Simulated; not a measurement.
# AlN: Re on a Al site, part 3 of 4

Aim: put Re on a Al site into a supercell of AlN, relax it, and see where its spin, its levels and any extra charge sit.

DFT PBE, scalar-relativistic, plane waves, PAW.

### 5 Energy-resolved densities of the defect cell

The input, input.yaml:

```yaml
crystal:
  lattice:
    - [-4.968174, 2.868376, 4.187563]
    - [4.968174, -2.868376, 4.187563]
    - [4.968174, 8.605129, -4.187563]
  atoms:
    - { symbol: Re, position: [0.5416442416, 0.3744695444, 0.1665862401] }
    - { symbol: Al, position: [0.0417271959, 0.8743463239, 0.166635778] }
    - { symbol: Al, position: [0.8785625092, 0.2053891205, 0.3347051114] }
    - { symbol: Al, position: [0.374401444, 0.7117509895, 0.3366585455] }
    - { symbol: Al, position: [0.2083838974, 0.0417251346, 0.5006475413] }
    - { symbol: Al, position: [0.7090959832, 0.5443615277, 0.5040510703] }
    - { symbol: Al, position: [0.5412777238, 0.874942651, 0.6668525433] }
    - { symbol: Al, position: [0.0410890727, 0.3747558192, 0.666466309] }
    - { symbol: Al, position: [0.8743766531, 0.7077031158, 0.8326719571] }
    - { symbol: Al, position: [0.3717136551, 0.2069797228, 0.829227613] }
    - { symbol: Al, position: [0.2042531105, 0.5415877893, -0.0033774857] }
    - { symbol: Al, position: [0.7106200301, 0.0373729646, -0.0014475648] }
    - { symbol: Al, position: [0.123636082, 0.2913618934, 0.166633399] }
    - { symbol: Al, position: [0.624597834, 0.7923473987, 0.1666233418] }
    - { symbol: Al, position: [0.4581279321, 0.124485201, 0.3343658621] }
    - { symbol: Al, position: [0.9593031728, 0.6256786271, 0.3343452941] }
    - { symbol: Al, position: [0.7918149735, 0.958164063, 0.5006058408] }
    - { symbol: Al, position: [0.2917947462, 0.4582110385, 0.5005704058] }
    - { symbol: Al, position: [0.1249587707, 0.7911192216, 0.6666716408] }
    - { symbol: Al, position: [0.6249374181, 0.2911758207, 0.6666577324] }
    - { symbol: Al, position: [0.457808044, 0.6241931908, 0.8327097619] }
    - { symbol: Al, position: [0.9579172544, 0.124176959, 0.8327180487] }
    - { symbol: Al, position: [0.7917055493, 0.4579897938, -0.0010876859] }
    - { symbol: Al, position: [0.2904798671, 0.9567324288, -0.0010631901] }
    - { symbol: "N", position: [0.2797346608, 0.1122962427, 0.1666614758], spin: 0.03 }
    - { symbol: "N", position: [0.8038614608, 0.6364756493, 0.166635502], spin: -0.03 }
    - { symbol: "N", position: [0.6258850936, 0.9579197033, 0.3343216524] }
    - { symbol: "N", position: [0.1257597334, 0.4578864254, 0.3343167581] }
    - { symbol: "N", position: [0.9573834576, 0.7917212606, 0.5009993641] }
    - { symbol: "N", position: [0.4586538496, 0.2930932012, 0.500989064] }
    - { symbol: "N", position: [0.2911505722, 0.6249354802, 0.6666171085] }
    - { symbol: "N", position: [0.7911821958, 0.1249732422, 0.6666640249] }
    - { symbol: "N", position: [0.623041061, 0.4574487855, 0.8322906079] }
    - { symbol: "N", position: [0.1244876419, 0.9587678039, 0.8323384431] }
    - { symbol: "N", position: [0.9582159879, 0.290195278, -0.0010481995] }
    - { symbol: "N", position: [0.4582845032, 0.7903464859, -0.0010066306] }
    - { symbol: "N", position: [0.3656471255, 0.5504056446, 0.1666548958] }
    - { symbol: "N", position: [0.8731329963, 0.0429637595, 0.1666545644] }
    - { symbol: "N", position: [0.7169223772, 0.3749234036, 0.3425448947] }
    - { symbol: "N", position: [0.2093272233, 0.876075771, 0.3359700531] }
    - { symbol: "N", position: [0.0427844952, 0.2077996651, 0.5012318114] }
    - { symbol: "N", position: [0.5417938499, 0.7085916319, 0.500897994] }
    - { symbol: "N", position: [0.3747881498, 0.0404233493, 0.6656225022] }
    - { symbol: "N", position: [0.8756947665, 0.5413585618, 0.667657733] }
    - { symbol: "N", position: [0.7082972932, 0.8732543133, 0.8320260258] }
    - { symbol: "N", position: [0.2075902304, 0.3743577774, 0.8323848637] }
    - { symbol: "N", position: [0.0400423084, 0.706742493, -0.0026584803] }
    - { symbol: "N", position: [0.5413112991, 0.1992219345, -0.0092728314] }
magnetization:
  spin_polarized: true
basis:
  ecutwfc: 420
  fft_grid_basis: typed
kpoints:
  mp_grid: { grid: [2, 2, 2] }
hamiltonian:
  xc: pbe
  pseudopotentials: { kind: paw }
scf:
  occupations: { method: gaussian, width: 0.05 }
  n_extra_bands: 18
output:
  forces: true
  stress: false
  eigenvalues: true
  bader: false
  write_density: false
  volumetric_format: npy
  populations: true
  band_densities:
    - { e_range: [-0.86, -0.25] }
    - { e_range: [0.25, 0.86] }
    - { e_range: [0.23, 0.42] }
    - { e_range: [-0.59, -0.23] }
  dos:
    e_range: [-30, 8]
    de: 0.02
    method: { smearing: { sigma: 0.03, scheme: gaussian } }
    projected: { site_lists: { Al: [Al], "N": ["N"], Re: [Re] } }
checkpoint:
  read: start.run
  write: ck
  compress: false
  write_wavefunctions: false
  write_every: 100000
```

Command:

```sh
$ dft run input.yaml --threads 4 --pin off --max-ram 10240MiB --backend cpu --events-out ev --progress --plain --runs-dir out
```

The log of the run (excerpt; [...] marks lines left out):

```text
Warning: checkpoint.read: spin seed differs: saved a245f3af04be…, current a8d1b63067e1…; the loaded state replaces the seed-built initial guess (but the starting_ns of a DFT+U solve that opens without the state's occupation matrices), so the run may converge into the producing seed's [...]
Warning: RAYON_NUM_THREADS=4 ignored (pool sized by the plan → 4); use --threads N
scf.n_extra_bands = 18 over 102 filled bands (N_el = 204.0): the run solves 120 bands
[...]
Pseudopotentials: kind: paw
Pseudopotential: Re, paw, valence charge 15, recommended cutoff 420 eV (normal), Re.paw
[...]
    43      N      6.0488    -0.0000
    44      N      6.0474     0.0000
    45      N      6.0467     0.0000
    46      N      6.0479     0.0000
    47      N      5.9184    -0.0000
  spilling = 0.009612 (of n_electrons = 204.000000)
--- Band densities, each state counted as filled ---
  window                                       electrons  max residual (eV)  cut levels
  e_range: [-0.86, -0.25]            2.000000 + 2.000000             1.4e-6           0
  e_range: [0.25, 0.86]              2.000000 + 2.000000             9.3e-5           0
  e_range: [0.23, 0.42]              2.000000 + 2.000000             9.3e-5           0
  e_range: [-0.59, -0.23]            2.000000 + 2.000000             1.4e-6           0
```

Wall time 20 s (4 threads of Arm Neoverse V2, shared host); peak memory 2 GiB.

A state near the Fermi level.

- Its character is Re 5d (70 %) and N 2p (25 %).
- The window holds 4 spin-orbitals, filled.
- The perfect supercell's gap is 3.3 eV at this level.

[end of part 3 of 4]
